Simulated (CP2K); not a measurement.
# IBr (iodine monobromide) at PBE/DZVP-MOLOPT-SR-GTH (core potential)

Wanted: the energy of IBr (iodine monobromide). 

The calculation is run with CP2K 2026.2.

11 further runs of the same task are left out: 5 that didn't finish, 6 set aside as unsound or not needed.

**What was measured.**

NIST CCCBDB quotes, for the gas: dipole moment 0.74 D.

How close the calculation comes is told below.

### Step 1. Starting point

IBr: 2 atoms, total charge 0, spin state singlet. As SMILES, `BrI`. Geometry: relaxed at PBE0-D4/def2-TZVP.

Bond lengths: Br1–I2 2.464 Å.

### Step 2. A single-point energy at PBE/DZVP-MOLOPT-SR-GTH (core potential)

Input file qs.inp:

```
&GLOBAL
  PROJECT qs
  RUN_TYPE ENERGY
  PRINT_LEVEL MEDIUM
&END GLOBAL

&FORCE_EVAL
  METHOD Quickstep
  &DFT
    BASIS_SET_FILE_NAME BASIS_MOLOPT
    POTENTIAL_FILE_NAME GTH_POTENTIALS
    &QS
      METHOD GPW
      EPS_DEFAULT 1.0E-10
    &END QS
    &MGRID
      CUTOFF 400
      REL_CUTOFF 50
      NGRIDS 4
    &END MGRID
    &POISSON
      PERIODIC NONE
      POISSON_SOLVER MULTIPOLE
    &END POISSON
    &SCF
      SCF_GUESS ATOMIC
      EPS_SCF 1.0E-06
      MAX_SCF 150
      ADDED_MOS 3
      &DIAGONALIZATION
        ALGORITHM STANDARD
      &END DIAGONALIZATION
      &MIXING
        METHOD BROYDEN_MIXING
        ALPHA 0.3
        NBUFFER 4
      &END MIXING
    &END SCF
    &XC
      &XC_FUNCTIONAL PBE
      &END XC_FUNCTIONAL
    &END XC
    &PRINT
      &MOMENTS
        PERIODIC F
        REFERENCE COM
        MAX_MOMENT 1
      &END MOMENTS
      &MO ON
        ENERGIES T
        OCCUPATION_NUMBERS T
        NDIGITS 6
        &EACH
          QS_SCF 0
        &END EACH
        ADD_LAST NUMERIC
      &END MO
      &HIRSHFELD OFF
      &END HIRSHFELD
    &END PRINT
  &END DFT
  &SUBSYS
    &CELL
      ABC 7 7 9.5
      PERIODIC NONE
    &END CELL
    &COORD
      Br     0.000000     0.000000    -0.002890
      I      0.000000     0.000000     2.460860
    &END COORD
    &TOPOLOGY
      &CENTER_COORDINATES
      &END CENTER_COORDINATES
    &END TOPOLOGY
    &KIND Br
      BASIS_SET DZVP-MOLOPT-SR-GTH-q7
      POTENTIAL GTH-PBE-q7
    &END KIND
    &KIND I
      BASIS_SET DZVP-MOLOPT-SR-GTH-q7
      POTENTIAL GTH-PBE-q7
    &END KIND
  &END SUBSYS
&END FORCE_EVAL
```

Command:

```sh
$ OMP_NUM_THREADS=1 cp2k.psmp -i qs.inp -o qs.out
```

The log of the run:

```text
CP2K| version string:                                       CP2K version 2026.2
 CP2K| Input file name                                                    qs.inp

 GLOBAL| Basis set file name                                        BASIS_MOLOPT
 GLOBAL| Potential file name                                      GTH_POTENTIALS
 GLOBAL| Coordinate file name                                      __STD_INPUT__
 GLOBAL| Method name                                                        CP2K
 GLOBAL| Project name                                                         qs
 GLOBAL| Run type                                                         ENERGY
 GLOBAL| FFT library                                                       FFTW3
 GLOBAL| Diagonalization library                                       ScaLAPACK
 GLOBAL| Global print level                                               MEDIUM
 GLOBAL| Total number of message passing processes                             1
 GLOBAL| Number of threads for this process                                    1
 GLOBAL| CPU model name                                                  UNKNOWN

 CELL| Volume [angstrom^3]:                                           465.500000
 CELL| Vector a [angstrom]:       7.000     0.000     0.000   |a| =     7.000000
 CELL| Vector b [angstrom]:       0.000     7.000     0.000   |b| =     7.000000
 CELL| Vector c [angstrom]:       0.000     0.000     9.500   |c| =     9.500000
 CELL| Angle (b,c), alpha [degree]:                                    90.000000
 CELL| Angle (a,c), beta  [degree]:                                    90.000000
 CELL| Angle (a,b), gamma [degree]:                                    90.000000
 CELL| Numerically orthorhombic:                                             YES
 CELL| Periodicity                                                          NONE

 GENERATE|  Preliminary Number of Bonds generated:                             0
 GENERATE|  Achieved consistency in connectivity generation.

 PW_GRID| Information for grid number                                          1
 PW_GRID| Cutoff [a.u.]                                                     35.3
 PW_GRID| spherical cutoff:                                                   NO
 PW_GRID|   Bounds   1              0      49                Points:          50
 PW_GRID|   Bounds   2              0      49                Points:          50
 PW_GRID|   Bounds   3              0      49                Points:          50
 PW_GRID| Volume element (a.u.^3)  0.2513E-01     Volume (a.u.^3)      3141.3497
 PW_GRID| Grid span                                                    HALFSPACE

 DFT| Spin restricted Kohn-Sham (RKS) calculation                            RKS
 DFT| Multiplicity                                                             1
 DFT| Number of spin states                                                    1
 DFT| Charge                                                                   0
 DFT| Self-interaction correction (SIC)                                       NO
 DFT| Cutoffs: density                                              1.000000E-10
 DFT|          gradient                                             1.000000E-10
 DFT|          tau                                                  1.000000E-10
 DFT|          cutoff_smoothing_range                               0.000000E+00
 DFT| XC density smoothing                                                  NONE
 DFT| XC derivatives                                                          PW

 FUNCTIONAL| PBE:

 QS| Method:                                                                 GPW
 QS| Density plane wave grid type                        NON-SPHERICAL FULLSPACE
 QS| Number of grid levels:                                                    4
 QS| Density cutoff [a.u.]:                                                200.0
 QS| Multi grid cutoff [a.u.]: 1) grid level                               200.0
 QS|                           2) grid level                                66.7
 QS|                           3) grid level                                22.2
 QS|                           4) grid level                                 7.4
 QS| Grid level progression factor:                                          3.0
 QS| Relative density cutoff [a.u.]:                                        25.0
 QS| Interaction thresholds: eps_pgf_orb:                                1.0E-05
 QS|                         eps_filter_matrix:                          0.0E+00
 QS|                         eps_core_charge:                            1.0E-12
 QS|                         eps_rho_gspace:                             1.0E-10
 QS|                         eps_rho_rspace:                             1.0E-10
 QS|                         eps_gvg_rspace:                             1.0E-05
 QS|                         eps_ppl:                                    1.0E-02
 QS|                         eps_ppnl:                                   1.0E-07

 ATOMIC KIND INFORMATION

  1. Atomic kind: Br                                    Number of atoms:       1

     Orbital Basis Set                                     DZVP-MOLOPT-SR-GTH-q7

       Number of orbital shell sets:                                           1
       Number of orbital shells:                                               5
       Number of primitive Cartesian functions:                                4
       Number of Cartesian basis functions:                                   14
       Number of spherical basis functions:                                   13
       Norm type:                                                              2

       Atomic covalent radius [Angstrom]:                                  1.140

       Atomic van der Waals radius [Angstrom]:                             1.850

     GTH Potential information for                                    GTH-PBE-q7
       Gaussian exponent of the core charge distribution:               2.000000
       Electronic configuration (s p d ...):                               2   5

  2. Atomic kind: I                                     Number of atoms:       1

     Orbital Basis Set                                     DZVP-MOLOPT-SR-GTH-q7

       Number of orbital shell sets:                                           1
       Number of orbital shells:                                               5
       Number of primitive Cartesian functions:                                5
       Number of Cartesian basis functions:                                   14
       Number of spherical basis functions:                                   13
       Norm type:                                                              2

       Atomic covalent radius [Angstrom]:                                  1.330

       Atomic van der Waals radius [Angstrom]:                             1.980

     GTH Potential information for                                    GTH-PBE-q7
       Gaussian exponent of the core charge distribution:               1.594388
       Electronic configuration (s p d ...):                               2   5

 MOLECULE KIND INFORMATION

 All atoms are their own molecule, skipping detailed information

 TOTAL NUMBERS AND MAXIMUM NUMBERS

  Total number of            - Atomic kinds:                                   2
                             - Atoms:                                          2
                             - Shell sets:                                     2
                             - Shells:                                        10
                             - Primitive Cartesian functions:                  9
                             - Cartesian basis functions:                     28
                             - Spherical basis functions:                     26

  Maximum angular momentum of- Orbital basis functions:                        2
                             - Local part of the GTH pseudopotential:          0
                             - Non-local part of the GTH pseudopotential:      4

 MODULE QUICKSTEP: ATOMIC COORDINATES IN ANGSTROM

   Atom Kind Element         X             Y             Z       Z(eff)     Mass
      1    1 Br   35      3.500000      3.500000      3.518125   7.0000  79.9040
      2    2 I    53      3.500000      3.500000      5.981875   7.0000 126.9045

 SCF PARAMETERS         Density guess:                                    ATOMIC
                        --------------------------------------------------------
                        max_scf:                                             150
                        max_scf_history:                                       0
                        max_diis:                                              4
                        --------------------------------------------------------
                        eps_scf:                                        1.00E-06
                        eps_scf_history:                                0.00E+00
                        eps_diis:                                       1.00E-01
                        eps_eigval:                                     1.00E-05
                        --------------------------------------------------------
                        level_shift [a.u.]:                             0.000000
                        added MOs                                         3    0
                        --------------------------------------------------------
                        Mixing method:                            BROYDEN_MIXING
                                                charge density mixing in g-space
                        --------------------------------------------------------
                        No outer SCF

 PW_GRID| Information for grid number                                          2
 PW_GRID| Cutoff [a.u.]                                                    200.0
 PW_GRID| spherical cutoff:                                                   NO
 PW_GRID|   Bounds   1            -45      44                Points:          90
 PW_GRID|   Bounds   2            -45      44                Points:          90
 PW_GRID|   Bounds   3            -60      59                Points:         120
 PW_GRID| Volume element (a.u.^3)  0.3232E-02     Volume (a.u.^3)      3141.3497
 PW_GRID| Grid span                                                    FULLSPACE
 [... coarser grids ...]

 POISSON| Solver                                             MULTIPOLE (Bloechl)
 POISSON| Periodicity                                                       NONE

 Extrapolation method: initial_guess

 Atomic guess: The first density matrix is obtained in terms of atomic orbitals
               and electronic configurations assigned to each atomic kind

 [... atomic calculations of the guess ...]

 Re-scaling the density matrix to get the right number of electrons
                  # Electrons              Trace(P)               Scaling factor
                           14                14.000                        1.000

 Number of electrons:                                                         14
 Number of occupied orbitals:                                                  7
 Number of molecular orbitals:                                                10

 Number of orbital functions:                                                 26
 Number of independent orbital functions:                                     26

 SCF WAVEFUNCTION OPTIMIZATION

  Step     Update method      Time    Convergence         Total energy    Change
  ------------------------------------------------------------------------------
  Decoupling Energy:                                               0.0000403644
     1 NoMix/Diag. 0.30E+00    0.6     0.89575808       -24.9209080052 -2.49E+01
  Decoupling Energy:                                               0.0000503991
     2 Broy./Diag. 0.30E+00    0.6     0.04686978       -24.8834147929  3.75E-02
  Decoupling Energy:                                               0.0000650206
     3 Broy./Diag. 0.30E+00    0.6     0.05875848       -24.8816605141  1.75E-03
  Decoupling Energy:                                               0.0000620740
     4 Broy./Diag. 0.30E+00    0.6     0.02274824       -24.8740425651  7.62E-03
  Decoupling Energy:                                               0.0000625068
     5 Broy./Diag. 0.30E+00    0.6     0.00250067       -24.8638746298  1.02E-02
  Decoupling Energy:                                               0.0000646080
     6 Broy./Diag. 0.30E+00    0.7     0.00315280       -24.8626482407  1.23E-03
  Decoupling Energy:                                               0.0000647288
     7 Broy./Diag. 0.30E+00    0.7     0.00073735       -24.8639517556 -1.30E-03
  Decoupling Energy:                                               0.0000646529
     8 Broy./Diag. 0.30E+00    0.7     0.00033021       -24.8633656717  5.86E-04
  Decoupling Energy:                                               0.0000646536
     9 Broy./Diag. 0.30E+00    0.7     0.00025613       -24.8636703057 -3.05E-04
  Decoupling Energy:                                               0.0000647102
    10 Broy./Diag. 0.30E+00    0.7     0.00032165       -24.8642323920 -5.62E-04
  Decoupling Energy:                                               0.0000646830
    11 Broy./Diag. 0.30E+00    0.7     0.00003959       -24.8644175386 -1.85E-04
  Decoupling Energy:                                               0.0000646367
    12 Broy./Diag. 0.30E+00    0.7     0.00009927       -24.8643966567  2.09E-05
  Decoupling Energy:                                               0.0000646278
    13 Broy./Diag. 0.30E+00    0.7     0.00001430       -24.8644033592 -6.70E-06
  Decoupling Energy:                                               0.0000646257
    14 Broy./Diag. 0.30E+00    0.7     0.00000795       -24.8644451616 -4.18E-05
  Decoupling Energy:                                               0.0000646210
    15 Broy./Diag. 0.30E+00    0.7     0.00000587       -24.8644516108 -6.45E-06
  Decoupling Energy:                                               0.0000646164
    16 Broy./Diag. 0.30E+00    0.7     0.00000835       -24.8644545063 -2.90E-06
  Decoupling Energy:                                               0.0000646156
    17 Broy./Diag. 0.30E+00    0.7     0.00000224       -24.8644624397 -7.93E-06
  Decoupling Energy:                                               0.0000646161
    18 Broy./Diag. 0.30E+00    0.7     0.00000416       -24.8644682420 -5.80E-06
  Decoupling Energy:                                               0.0000646152
    19 Broy./Diag. 0.30E+00    0.7     0.00000206       -24.8644684360 -1.94E-07
  Decoupling Energy:                                               0.0000646149
    20 Broy./Diag. 0.30E+00    0.7     0.00000068       -24.8644668031  1.63E-06

  *** SCF run converged in    20 steps ***

  Electronic density on regular grids:        -14.0000000000        0.0000000000
  Core density on regular grids:               13.9999999974       -0.0000000026
  Total charge density on r-space grids:       -0.0000000026
  Total charge density g-space grids:          -0.0000000026

  Overlap energy of the core charge distribution:               0.00000000587900
  Self energy of the core charge distribution:                -52.32858387405440
  Core Hamiltonian energy:                                     11.12699114946608
  Hartree energy:                                              21.17120434251680
  Exchange-correlation energy:                                 -4.83407842693364

  Total energy:                                               -24.86446680312618

 MO| EIGENVALUES AND OCCUPATION NUMBERS
 MO|
 MO|  Index      Eigenvalue [a.u.]        Eigenvalue [eV]             Occupation
 MO|      1              -0.761007             -20.708048               2.000000
 MO|      2              -0.628156             -17.093005               2.000000
 MO|      3              -0.369387             -10.051519               2.000000
 MO|      4              -0.297196              -8.087106               2.000000
 MO|      5              -0.297196              -8.087106               2.000000
 MO|      6              -0.226489              -6.163077               2.000000
 MO|      7              -0.226489              -6.163077               2.000000
 MO|      8              -0.154238              -4.197026               0.000000
 MO|      9               0.172543               4.695139               0.000000
 MO|     10               0.204792               5.572667               0.000000
 MO| Sum:                                                              14.000000
 MO| E(Fermi):           -0.226489 a.u.         -6.163077 eV
 MO| Band gap:            0.072251 a.u.          1.966051 eV

 !-----------------------------------------------------------------------------!
                     Mulliken Population Analysis

 #  Atom  Element  Kind  Atomic population                           Net charge
       1     Br       1          7.092540                             -0.092540
       2     I        2          6.907460                              0.092540
 # Total charge                             14.000000                 -0.000000

 !-----------------------------------------------------------------------------!

 ELECTRIC/MAGNETIC MOMENTS
  Reference Point [Bohr]              6.61404147      6.61404147      9.50525239
  Charges
    Electronic=    -14.00000000    Core=    14.00000000    Total=    -0.00000000
  Dipoles are based on the traditional operator.
  Dipole moment [Debye]
    X= -0.9076708E-12 Y= -0.9196748E-12 Z=  0.7334185E+00  Total=      0.7334185

 ENERGY| Total FORCE_EVAL ( QS ) energy [hartree]            -24.864466803126177

 MEMORY| Estimated peak process memory [MiB]                                 678

 -------------------------------------------------------------------------------
 ----                             MULTIGRID INFO                            ----
 -------------------------------------------------------------------------------
 count for grid        1:            504          cutoff [a.u.]          200.00
 count for grid        2:           5198          cutoff [a.u.]           66.67
 count for grid        3:           1974          cutoff [a.u.]           22.22
 count for grid        4:            665          cutoff [a.u.]            7.41
 total gridlevel count  :           8341

 -------------------------------------------------------------------------------
 -                                                                             -
 -                                T I M I N G                                  -
 -                                                                             -
 -------------------------------------------------------------------------------
 SUBROUTINE                       CALLS  ASD         SELF TIME        TOTAL TIME
                                MAXIMUM       AVERAGE  MAXIMUM  AVERAGE  MAXIMUM
 CP2K                                 1  1.0    0.040    0.040   14.067   14.067
 qs_energies                          1  2.0    0.000    0.000   13.763   13.763
 scf_env_do_scf                       1  3.0    0.000    0.000   13.500   13.500
 scf_env_do_scf_inner_loop           20  4.0    0.002    0.002   13.500   13.500
 qs_ks_update_qs_env                 20  5.0    0.000    0.000   10.868   10.868
 rebuild_ks_matrix                   20  6.0    0.000    0.000   10.867   10.867
 qs_ks_build_kohn_sham_matrix        20  7.0    0.002    0.002   10.867   10.867
 qs_vxc_create                       20  8.0    0.000    0.000    8.991    8.991
 xc_vxc_pw_create                    20  9.0    0.091    0.091    8.991    8.991
 fft_wrap_pw1pw2                    365 10.1    0.006    0.006    6.890    6.890
 fft_wrap_pw1pw2_200                242 11.4    0.041    0.041    6.653    6.653
 xc_rho_set_and_dset_create          20 10.0    0.064    0.064    6.172    6.172
 xc_functional_eval                  20 11.0    0.000    0.000    4.563    4.563
 pbe_lda_eval                        20 12.0    4.563    4.563    4.563    4.563
 fft3d_s                            366 12.1    4.521    4.521    4.532    4.532
 -------------------------------------------------------------------------------

 -------------------------------------------------------------------------------
```

Wall time 14 s (1 thread of Arm Neoverse V1, shared host); peak memory 0.66 GiB.

### Step 3. Outcome

At PBE/DZVP-MOLOPT-SR-GTH (core potential):

| quantity | value |
| --- | --- |
| total energy | -24.86447 Eh |
| dipole moment | 0.73 D |
| HOMO energy | -6.16 eV |
| LUMO energy | -4.20 eV |
| HOMO–LUMO gap | 1.97 eV |

Experiment gives 0.74 D for the dipole moment (NIST CCCBDB), so the computed value is within 0.01 D.
